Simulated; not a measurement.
**BaTiO3: response to strain**

Aim: deform BaTiO3 (zz strain of +3 %) and compute stress, forces and field gradients with LAPW, PAW and all-electron datasets made for the crystal.

Computed with an electronic-structure code (DFT PBE, scalar-relativistic, unless a step's input says otherwise).

### Step 1. The starting structure

It takes space group R3m (No. 160, trigonal). Conventional cell: a = 5.655 Å, b = 5.655 Å, c = 6.953 Å, α = 90.00°, β = 90.00°, γ = 120.00°. Around Ba (site symmetry 3m) lie 12 O at 2.79 to 2.88 Å. Around Ti (site symmetry 3m) lie 6 O at 1.88 to 2.14 Å. O (site symmetry m) is surrounded by 2 Ti at 1.88 to 2.14 Å.

As a file:

```xyz
5
Lattice="2.8277 1.6326 2.3177 -2.8277 1.6326 2.3177 0.0000 -3.2651 2.3177" Properties=species:S:1:pos:R:3 pbc="T T T"
Ba    0.0000    0.0000    0.0000
Ti    0.0000    0.0000    3.5739
O     0.0000   -1.5996    4.5536
O    -1.3853    0.7998    4.5536
O     1.3853    0.7998    4.5536
```

Atoms are numbered in the order of the input: Ba1, Ti2, O3, O4, O5.

### Step 2. The deformed structure

Space group R3m before, R3m after.

### Step 3. Full-potential LAPW

The input, input.yaml:

```yaml
crystal:
  lattice:
    - [2.8276681575, 1.6325549719, 2.3872635562]
    - [-2.8276681575, 1.6325549719, 2.3872635562]
    - [0.0, -3.2651099438, 2.3872635562]
  atoms:
    - { symbol: Ba, position: [0.0, 0.0, 0.0] }
    - { symbol: Ti, position: [0.514, 0.514, 0.514] }
    - { symbol: O, position: [0.4916, 0.4916, 0.9815] }
    - { symbol: O, position: [0.4916, 0.9815, 0.4916] }
    - { symbol: O, position: [0.9815, 0.4916, 0.4916] }
kpoints:
  mp_grid: { grid: [9, 9, 9] }
  band_path:
    path:
      - [0.0, 0.0, 0.0]
      - [0.5, 0.5, 0.5]
      - [0.5215566503, 0.4784433497, 0.5]
      - [0.5, -0.4784433497, 0.4784433497]
      - [0.5, 0.0, 0.0]
      - [0.0, 0.0, 0.0]
      - [0.4892216749, -0.4892216749, 0.0]
      - [0.5107783251, 0.0, 0.4892216749]
      - [0.5, 0.0, 0.5]
    npoints: 5
scf:
  occupations: { method: fermi_dirac, width: 0.05 }
hamiltonian:
  xc: pbe
  pseudopotentials: { kind: all_electron, lapw: { basis_error: 0.001 } }
output:
  forces: true
  stress: true
  eigenvalues: true
```

Started as:

```sh
$ dft run input.yaml --threads 2 --pin off --max-ram 6144MiB --backend cpu --events-out ev --progress --plain --runs-dir out
```

Output:

```text
LAPW: plane waves up to 10.658 Å⁻¹, error target 1.0e-3 eV per atom; small_component_spin mean_spin; O in spheres of 0.882 Å, 8 of its electrons in bands, Dirac shells []; Ti in spheres of 1.009 Å, 20 of its electrons in bands, Dirac shells []; Ba in spheres of 1.107 Å, 28 of its electrons in bands, Dirac shells []
Engine: dft
Pseudopotentials: kind: all_electron
Pseudopotential: Ba, LAPW, valence charge 28, Koelling and Harmon's equation, gaussian nucleus
Pseudopotential: Ti, LAPW, valence charge 20, Koelling and Harmon's equation, gaussian nucleus
Pseudopotential: O, LAPW, valence charge 8, Koelling and Harmon's equation, gaussian nucleus
Functional definition: PBE
  parameter kappa = 0.804
  parameter beta = 0.06672455060314922
  exchange = pbe_x(kappa = kappa, mu = beta*pi^2/3)
  correlation = pbe_c(beta = beta)
Crystal: 5 atoms, lattice volume = 66.122 Å³
Basis set: ecut = 432.78683284535805 eV, 1359 PW (Γ), exchange–correlation at level 2
Bands: 44, of which v1, the nominal top of the filled ones, is band 36 counted from 1 (35 counted from 0)
Symmetry: 6 space group operations
Space group: R3m (ITA 160), of the structure as read, at distance tolerance 4.0e-5 Å
k-points: 85 of 729 (time reversal used)
Non-local potential: Ba, projectors of the file, none
Non-local potential: Ti, projectors of the file, none
Non-local potential: O, projectors of the file, none
Initial density: superposition of atomic densities (chi_scale 0.1, normalization cell, long waves kept (reshape's long-wave potential 0.00 eV rms))
Initial wavefunctions: plane waves of lowest kinetic energy (no species holds an atomic orbital)
Functional: x = pbe(κ = 0.804, μ = 0.2195149727645171), c = pbe(β = 0.06672455060314922)
iter 1 solved again at ethr=2.10e-2 eV; its pass at ethr=1.00e-1 eV (dr2=1.51e1 eV) is discarded
SCF iter   1: F=—  HF=-250765.084054 eV  |F-HF|=—  |Δ(HF+E_count)|=         —  Δρ=1.38e-1  dr2=1.51e1  ethr=2.10e-2  ⟨swp⟩=2.0  Hψ=24230  notcnv=0
preconditioner: auto → Resta (q_TF=auto, 2.767 Å⁻¹)  ε∞=3.3  [insulator: Δε(μ)=6.306 eV  Ē_g=18.747 eV  σ=0.050 eV  W_gap=1.00  n_scr=26 (ndim 8)  ℏωp=28.1 eV  f_vac=0.000  D(μ)=0.00/eV (n_scr^D=0)  ε∞_Penn≈3.3]
SCF iter   2: F=—  HF=-250761.254981 eV  |F-HF|=—  |Δ(HF+E_count)|=    3.83e0  Δρ=9.33e-2  dr2=8.07e0  ethr=2.09e-2  ⟨swp⟩=3.0  Hψ=12744  notcnv=0
SCF iter   3: F=—  HF=-250759.259887 eV  |F-HF|=—  |Δ(HF+E_count)|=    2.00e0  Δρ=4.76e-2  dr2=1.94e0  ethr=1.12e-2  ⟨swp⟩=3.0  Hψ=11424  notcnv=0
SCF iter   4: F=—  HF=-250758.852343 eV  |F-HF|=—  |Δ(HF+E_count)|=   4.08e-1  Δρ=1.94e-2  dr2=3.12e-1  ethr=2.70e-3  ⟨swp⟩=3.0  Hψ=12302  notcnv=0
SCF iter   5: F=—  HF=-250758.889514 eV  |F-HF|=—  |Δ(HF+E_count)|=         —  Δρ=1.35e-2  dr2=1.83e-1  ethr=4.33e-4  ⟨swp⟩=3.0  Hψ=12599  notcnv=0
the basis was enlarged: its passes take 4.2 MiB over the memory plan, 2 of 2 planned eigensolver slots
iter 6 solved again at ethr=1.38e-5 eV; its pass at ethr=2.54e-4 eV (dr2=9.96e-3 eV) is discarded
SCF iter   6: F=—  HF=-250758.837486 eV  |F-HF|=—  |Δ(HF+E_count)|=   5.20e-2  Δρ=3.18e-3  dr2=9.93e-3  ethr=1.38e-5  ⟨swp⟩=2.0  Hψ=19315  notcnv=0
SCF iter   7: F=—  HF=-250758.835061 eV  |F-HF|=—  |Δ(HF+E_count)|=   2.42e-3  Δρ=2.66e-4  dr2=6.54e-5  ethr=1.38e-5  ⟨swp⟩=2.0  Hψ=11431  notcnv=0
SCF iter   8: F=—  HF=-250758.835109 eV  |F-HF|=—  |Δ(HF+E_count)|=   4.78e-5  Δρ=5.98e-5  dr2=2.49e-6  ethr=9.09e-8  ⟨swp⟩=3.0  Hψ=12198  notcnv=0
SCF iter   9: F=—  HF=-250758.835111 eV  |F-HF|=—  |Δ(HF+E_count)|=   2.28e-6  Δρ=3.92e-5  dr2=1.66e-6  ethr=3.46e-9  ⟨swp⟩=3.0  Hψ=12445  notcnv=0
SCF iter  10: F=—  HF=-250758.835111 eV  |F-HF|=—  |Δ(HF+E_count)|=   2.74e-7  Δρ=1.93e-5  dr2=4.01e-7  ethr=2.31e-9  ⟨swp⟩=2.0  Hψ=11396  notcnv=0
SCF iter  11: F=-250758.835111 eV  HF=-250758.835111 eV  |F-HF|=7.86e-10  |Δ(HF+E_count)|=   8.75e-8  Δρ=1.40e-6  dr2=1.70e-9  ethr=5.56e-10  ⟨swp⟩=2.0  Hψ=11397  notcnv=0
SCF 1 converged in 11 iterations: F = -250758.835111 eV  dr2 = 1.70e-9
NSCF: frozen V_eff on 41 k-points
SCF converged after 11 iterations
Free energy (F): -250758.835111 eV
Harris-Foulkes:  -250758.835111 eV  (|F-HF|=7.86e-10)
Internal energy: -250758.835111 eV  (E = F + TS)
E sigma→0 (E₀):  -250758.835111 eV
Fermi energy:    12.899098 eV
--- Per-component energies (eV) ---
  E_band       = -8721.539910
  E_kinetic    = 265477.199882
  E_xc         = -7242.574114
  E_electrostatic = -508993.460879  (all electrons and nuclei)
  E_smearing   = -0.000000  (= −TS)
  E_closure    = 0.000000  (closes the sum)
  E_atoms      = -250719.731630  (free atoms, spherical and without spin; not in F)
  Σ components = -250758.835111   (vs F -250758.835111, Δ=0.00e0)
  Basis errors (estimates in eV, not in F): energy 5.9e-4 per atom: plane waves 5.5e-4 (3.2e-4 summed), levels above the bands 9.8e-65, relativity 1.4e-7, radial functions 4.3e-5, core shells 1.5e-7; eigenvalues (radial functions only) 3.0e-6; not estimated: angular momenta, meshes, grids; target (lapw.basis_error) 1.0e-3; muffin-tin radii O 0.882 Å, Ti 1.009 Å, Ba 1.107 Å
--- Forces (eV/Å), atoms counted from 1 ---
  atom   1  Ba     0.00000000     0.00000000     0.10201477
  atom   2  Ti     0.00000000     0.00000000     0.33108474
  atom   3  O     -0.00000000    -0.04730109    -0.14436629
  atom   4  O     -0.04096395     0.02365055    -0.14436629
  atom   5  O      0.04096395     0.02365055    -0.14436629
  max |Σ_I F_I| component: 6.45e-7 eV/Å
--- Stress (GPa, compression-positive) ---
        2.392534       0.000000       0.000000
        0.000000       2.392534      -0.000000
        0.000000       0.000000      -3.953424
  P = ⅓ Tr σ = 0.2772 GPa (2.772 kbar)
--- Band table (eV; the first three rows and the last of 85) ---
  k-point 0: bands = ["-519.3614", "-492.1764", "-492.1764", "-492.1764", "-426.6019", "-426.5955", "-426.5955", "-222.6347", "-159.7596", "-159.7549", "-159.7549", "-68.5448", "-68.5448", "-68.5439", "-68.5400", "-68.5400", "-44.6121", "-20.8704", "-20.8704", "-20.8520", "-12.9953", "-4.9919", "-4.3311", "-4.3311", "1.7985", "1.7985", "1.8752", "9.4345", "9.5787", "9.5787", "10.4249", "10.4249", "10.7457", "11.1287", "11.4066", "11.4066", "14.0246", "14.0246", "14.2330", "16.0509", "16.0509", "16.8720", "16.8720", "18.8252"]
  k-point 1: bands = ["-519.3614", "-492.1764", "-492.1764", "-492.1764", "-426.6019", "-426.5955", "-426.5955", "-222.6347", "-159.7596", "-159.7549", "-159.7549", "-68.5448", "-68.5448", "-68.5439", "-68.5400", "-68.5400", "-44.6120", "-20.8742", "-20.8702", "-20.8533", "-12.9836", "-4.9944", "-4.3277", "-4.3262", "1.8149", "1.8375", "1.8964", "9.3003", "9.4927", "9.5467", "10.3033", "10.3045", "10.6628", "10.9471", "11.3460", "11.3538", "14.0495", "14.2094", "14.3145", "16.0498", "16.3570", "17.0847", "17.0928", "19.1146"]
  k-point 2: bands = ["-519.3614", "-492.1764", "-492.1764", "-492.1764", "-426.6019", "-426.5955", "-426.5955", "-222.6347", "-159.7596", "-159.7549", "-159.7549", "-68.5448", "-68.5448", "-68.5439", "-68.5400", "-68.5400", "-44.6118", "-20.8858", "-20.8696", "-20.8548", "-12.9536", "-5.0289", "-4.3191", "-4.2805", "1.8571", "1.9103", "1.9759", "8.8347", "9.3915", "9.4429", "10.0495", "10.0657", "10.4647", "10.6098", "11.1189", "11.2267", "14.1053", "14.6389", "14.6486", "16.0456", "16.9366", "17.6257", "17.6886", "19.8956"]
  k-point 84: bands = ["-519.3614", "-492.1764", "-492.1764", "-492.1764", "-426.6019", "-426.5955", "-426.5955", "-222.6347", "-159.7596", "-159.7549", "-159.7549", "-68.5447", "-68.5447", "-68.5439", "-68.5400", "-68.5400", "-44.6097", "-20.9091", "-20.9091", "-20.8932", "-12.7740", "-4.2146", "-4.1632", "-4.1296", "1.2089", "1.2260", "1.2792", "7.5520", "8.2118", "8.2218", "9.2723", "9.3523", "9.4262", "11.6045", "11.6456", "11.6906", "15.9201", "15.9937", "15.9945", "18.3075", "18.3179", "18.8101", "19.5218", "19.5558"]
```

Wall time 2.6 min (2 threads of Arm Neoverse V2, shared host); peak memory 0.91 GiB.

Read from it: pressure 0.28 GPa; gap 2.30 eV, indirect from T to Γ; largest force 0.331 eV/Å.

### Step 4. PAW on the default files

The input, input.yaml:

```yaml
crystal:
  lattice:
    - [2.8276681575, 1.6325549719, 2.3872635562]
    - [-2.8276681575, 1.6325549719, 2.3872635562]
    - [0.0, -3.2651099438, 2.3872635562]
  atoms:
    - { symbol: Ba, position: [0.0, 0.0, 0.0] }
    - { symbol: Ti, position: [0.514, 0.514, 0.514] }
    - { symbol: O, position: [0.4916, 0.4916, 0.9815] }
    - { symbol: O, position: [0.4916, 0.9815, 0.4916] }
    - { symbol: O, position: [0.9815, 0.4916, 0.4916] }
kpoints:
  mp_grid: { grid: [9, 9, 9] }
scf:
  occupations: { method: fermi_dirac, width: 0.05 }
hamiltonian:
  xc: pbe
  pseudopotentials: { kind: paw }
output:
  forces: true
  stress: true
  eigenvalues: true
  efg: { contact_densities: true }
  write_density: true
  write_potential: true
  elf: true
  volumetric_format: npy
```

Started as:

```sh
$ dft run input.yaml --threads 2 --pin off --max-ram 6144MiB --backend cpu --events-out ev --progress --plain --runs-dir out
```

Output:

```text
Ba: output.efg is read without spin–orbit coupling, which moves field gradients at and beside such atoms by some per cent and up to a factor of two; PAW files take it under magnetization.noncollinear and magnetization.spin_orbit
[... 1 set-up line as earlier in the session ...]
Pseudopotentials: kind: paw
Pseudopotential: Ba, paw, valence charge 10, recommended cutoff 420 eV (normal)
Pseudopotential: Ti, paw, valence charge 12, recommended cutoff 420 eV (normal)
Pseudopotential: O, paw, valence charge 6, recommended cutoff 420 eV (normal)
[... 5 set-up lines as earlier in the session ...]
Crystal: 5 atoms, lattice volume = 66.122 Å³
Basis set: ecut = 420 eV, 1297 PW (Γ), exchange–correlation on 60×60×60 points (8 copies of the dense FFT grid, shifted against one another)
Bands: 25, of which v1, the nominal top of the filled ones, is band 20 counted from 1 (19 counted from 0)
[... 2 set-up lines as earlier in the session ...]
k-points: 85 of 729 (time reversal used)
Non-local potential: Ba, projectors of the file, l = 0: 3, l = 1: 2, l = 2: 2, l = 3: 2
Non-local potential: Ti, projectors of the file, l = 0: 3, l = 1: 2, l = 2: 3, l = 3: 1
Non-local potential: O, projectors of the file, l = 0: 2, l = 1: 2, l = 2: 1
PAW form: soft (Blöchl's): semilocal exchange-correlation on the pseudo side does not see the compensation charge
PAW one-centre angular grid: Ba, 194 points (default); XC on 64 Gauss nodes
PAW one-centre angular grid: Ti, 590 points (default); XC on 64 Gauss nodes
PAW one-centre angular grid: O, 110 points (default); XC on 64 Gauss nodes
Initial density: superposition of atomic densities (neutral atoms: chi_scale 0, normalization atom), corrected by the library's trained network
Initial wavefunctions: pseudopotential atomic-orbital guess
[... 1 set-up line as earlier in the session ...]
SCF iter   1: F=—  HF=-10159.594747 eV  |F-HF|=—  |Δ(HF+E_count)|=         —  Δρ=1.49e-3  dr2=9.31e-4  ethr=1.77e-3  ⟨swp⟩=6.0  Hψ=10575  notcnv=0
preconditioner: auto → Resta (q_TF=auto, 2.509 Å⁻¹)  ε∞=5.7  [insulator: Δε(μ)=2.324 eV  Ē_g=11.946 eV  σ=0.050 eV  W_gap=1.00  n_scr=18 (ndim 8)  ℏωp=25.8 eV  f_vac=0.000  D(μ)=0.00/eV (n_scr^D=0)  ε∞_Penn≈5.7]
SCF iter   2: F=—  HF=-10159.595143 eV  |F-HF|=—  |Δ(HF+E_count)|=   3.96e-4  Δρ=7.29e-4  dr2=2.31e-4  ethr=2.33e-6  ⟨swp⟩=2.0  Hψ=4334  notcnv=0
SCF iter   3: F=—  HF=-10159.595335 eV  |F-HF|=—  |Δ(HF+E_count)|=   1.92e-4  Δρ=1.08e-4  dr2=1.20e-5  ethr=5.77e-7  ⟨swp⟩=2.6  Hψ=3056  notcnv=0  defer=3
SCF iter   4: F=—  HF=-10159.595502 eV  |F-HF|=—  |Δ(HF+E_count)|=   1.66e-4  Δρ=3.89e-5  dr2=9.54e-7  ethr=3.00e-8  ⟨swp⟩=2.2  Hψ=3637  notcnv=0  defer=3
iter 5 did not close the SCF: its close was put off for the readings that it lacked (scf_convergence_deferred on its scf_iter line)
SCF iter   5: F=-10159.595502 eV  HF=-10159.595502 eV  |F-HF|=6.10e-8  |Δ(HF+E_count)|=   1.43e-7  Δρ=1.24e-5  dr2=9.04e-8  ethr=2.38e-9  ⟨swp⟩=2.7  Hψ=3737  notcnv=0  defer=3
SCF iter   6: F=-10159.595502 eV  HF=-10159.595502 eV  |F-HF|=1.62e-9  |Δ(HF+E_count)|=   1.45e-8  Δρ=2.69e-6  dr2=2.56e-9  ethr=2.26e-10  ⟨swp⟩=9.9  Hψ=16376  notcnv=0
SCF 1 converged in 6 iterations: F = -10159.595502 eV  dr2 = 2.56e-9
SCF converged after 6 iterations
Free energy (F): -10159.595502 eV
Harris-Foulkes:  -10159.595502 eV  (|F-HF|=1.62e-9)
Internal energy: -10159.595502 eV  (E = F + TS)
E sigma→0 (E₀):  -10159.595502 eV
Fermi energy:    11.008529 eV
--- Per-component energies (eV) ---
  E_band       = -156.548322
  E_kinetic    = 968.815208
  E_local      = -2156.683225  (includes V_loc(G=0)·N_el)
  E_nonlocal   = 203.744163
  E_hartree    = 841.091813
  E_xc         = -490.995421
  E_vxc        = -545.467422  (∫ρ·V_xc dr)
  E_paw        = -6744.608521  (= ΣΔE_a)
  E_vpaw       = -309.148383  (= ΣTr[D̂ρ^β])
  E_aug_tail   = 0.007349  (compensation charges beyond the density's cutoff)
  E_ewald      = -2780.966869
  E_smearing   = -0.000000  (= −TS)
  E_closure    = 0.000000  (closes the sum)
  Σ components = -10159.595502   (vs F -10159.595502, Δ=0.00e0)
--- Forces (eV/Å), atoms counted from 1 ---
  atom   1  Ba     0.00000000    -0.00000000     0.10238739
  atom   2  Ti     0.00000000    -0.00000000     0.33064863
  atom   3  O      0.00000000    -0.04784077    -0.14435319
  atom   4  O     -0.04143132     0.02392039    -0.14435319
  atom   5  O      0.04143132     0.02392039    -0.14435319
  max |Σ_I F_I| component: 2.36e-5 eV/Å
--- Stress (GPa, compression-positive) ---
        2.398643       0.000000       0.000000
        0.000000       2.398643       0.000000
        0.000000      -0.000000      -3.950850
  P = ⅓ Tr σ = 0.2821 GPa (2.821 kbar)
--- PAW observables at the nuclei: V_zz in 10²¹ V/m², potentials from the cell's mean, atoms counted from 1 ---
  atom   1  Ba V_zz =    +2.667605   η = 0.0000   by run symmetry: allowed
            electrostatic potential = -9627.247412 V   contact ρ = 2065457.247649 e/Å³
  atom   2  Ti V_zz =    +0.308647   η = 0.0000   by run symmetry: allowed
            electrostatic potential = -2529.767370 V   contact ρ = 56791.259136 e/Å³
  atom   3  O  V_zz =    +2.384572   η = 0.0088   by run symmetry: allowed
            electrostatic potential = -627.562524 V   contact ρ = 2157.581021 e/Å³
  atom   4  O  V_zz =    +2.384572   η = 0.0088   by run symmetry: allowed
            electrostatic potential = -627.562524 V   contact ρ = 2157.581021 e/Å³
  atom   5  O  V_zz =    +2.384572   η = 0.0088   by run symmetry: allowed
            electrostatic potential = -627.562524 V   contact ρ = 2157.581021 e/Å³
--- Band table (eV; the first three rows and the last of 85) ---
  k-point 0: bands = ["-46.5003", "-22.7569", "-22.7569", "-22.7382", "-14.8841", "-6.8852", "-6.2229", "-6.2229", "-0.0917", "-0.0917", "-0.0152", "7.5446", "7.6879", "7.6879", "8.5330", "8.5330", "8.8533", "9.2372", "9.5150", "9.5150", "12.1368", "12.1368", "12.3450", "14.1626", "14.1626"]
  k-point 1: bands = ["-46.5002", "-22.7606", "-22.7567", "-22.7395", "-14.8724", "-6.8877", "-6.2195", "-6.2180", "-0.0752", "-0.0526", "0.0061", "7.4097", "7.6021", "7.6559", "8.4113", "8.4126", "8.7705", "9.0554", "9.4543", "9.4621", "12.1617", "12.3213", "12.4264", "14.1615", "14.4683"]
  k-point 2: bands = ["-46.5000", "-22.7720", "-22.7561", "-22.7410", "-14.8424", "-6.9220", "-6.2109", "-6.1723", "-0.0329", "0.0202", "0.0856", "6.9438", "7.5009", "7.5520", "8.1577", "8.1739", "8.5726", "8.7180", "9.2276", "9.3352", "12.2173", "12.7501", "12.7596", "14.1573", "15.0471"]
  k-point 84: bands = ["-46.4982", "-22.7948", "-22.7948", "-22.7786", "-14.6625", "-6.1064", "-6.0551", "-6.0215", "-0.6813", "-0.6645", "-0.6111", "5.6617", "6.3195", "6.3296", "7.3807", "7.4608", "7.5346", "9.7111", "9.7523", "9.7972", "14.0287", "14.1018", "14.1027", "16.4177", "16.4281"]
```

Run time: 11 s. Hardware: 2 threads of Arm Neoverse V2, shared host; peak memory 0.48 GiB.

Read from it: pressure 0.28 GPa; gap on the k mesh 2.34 eV (an odd mesh misses the zone boundary); largest force 0.331 eV/Å; Vzz Ba1 2.67 (η = 0.00), Ti2 0.31 (η = 0.00), O3 2.38 (η = 0.01) (10²¹ V/m²).

The fields are shown in the conventional cell of this run's space group, carried over from its grid by interpolation.

Density in a lattice plane of the grid's cell (edges 5.66 and 7.16 Å, at 0.000 of the third edge), which holds Ba and Ti and O.

Ten even steps from '0' (0.04 e/Å³) to '9' (9.99 e/Å³):
```
011000014641000011
110000001110000001
000000000000000000
000000000000000000
000000000000000000
000000000000000000
000000000000000000
320000000000000002
962000000000000026
983000000000000038
641000000000000014
000000000000000000
000000000000000000
000000000000000000
000000000000000000
000000000000000000
000000000000000000
110000000000000001
011000002320000011
001000015751000010
```
Columns run along the first of these edges and rows up along the second, over one cell in 18 and 20 even steps from the bottom left corner. Atoms in the plane (fractional): Ba at (0.00, 0.00), Ti at (0.00, 0.51), O at (0.50, 0.99).

ELF in the same plane.

Ten even steps from ' ' (0.00) to '@' (0.87):
```
..==@@@@--..**@@%%**%%@@**..--@@@@==
@@@@@@##::  ==%%@@@@@@%%==  ::##@@@@
@@%%++::    ..--++**++--..    ::++%%
::..    ....    ......    ....    ..
    ..--++++--..      ..--++++--..  
  ..--**%%%%++::      ::++%%%%**--..
....::**%%%%**::      ::**%%%%**::..
##++::--####++::      ::++####--::++
::++++..--==--..      ..--==--..++++
  ==**..                      ..**==
**##++  ......          ......  ++##
--::..::++**==..      ..==**++::..::
    ::**%%%%**::      ::**%%%%**::  
    ::**%%%%**::      ::**%%%%**::  
    ..==****++::      ::++****==..  
::..  ..::--::          ::--::..  ..
%%%%++..      ..::--::..      ..++%%
@@@@@@##..  ::++%%%%%%++::  ..##@@@@
..++@@@@==..++%%@@%%@@%%++..==@@@@++
  ..%%@@==..**@@##--##@@**..==@@%%..
```
Columns run along the first of these edges and rows up along the second, over one cell in 18 and 20 even steps from the bottom left corner. Atoms in the plane (fractional): Ba at (0.00, 0.00), Ti at (0.00, 0.51), O at (0.50, 0.99).

Both are smooth fields of the valence electrons: close to the nuclei they are not physical.

Outside the cores ELF peaks at 0.84 in the shell around O, 0.6 Å from O; 0.83 beside O, off the lines to its neighbours, 0.7 Å from O.

[end of part 1 of 2]
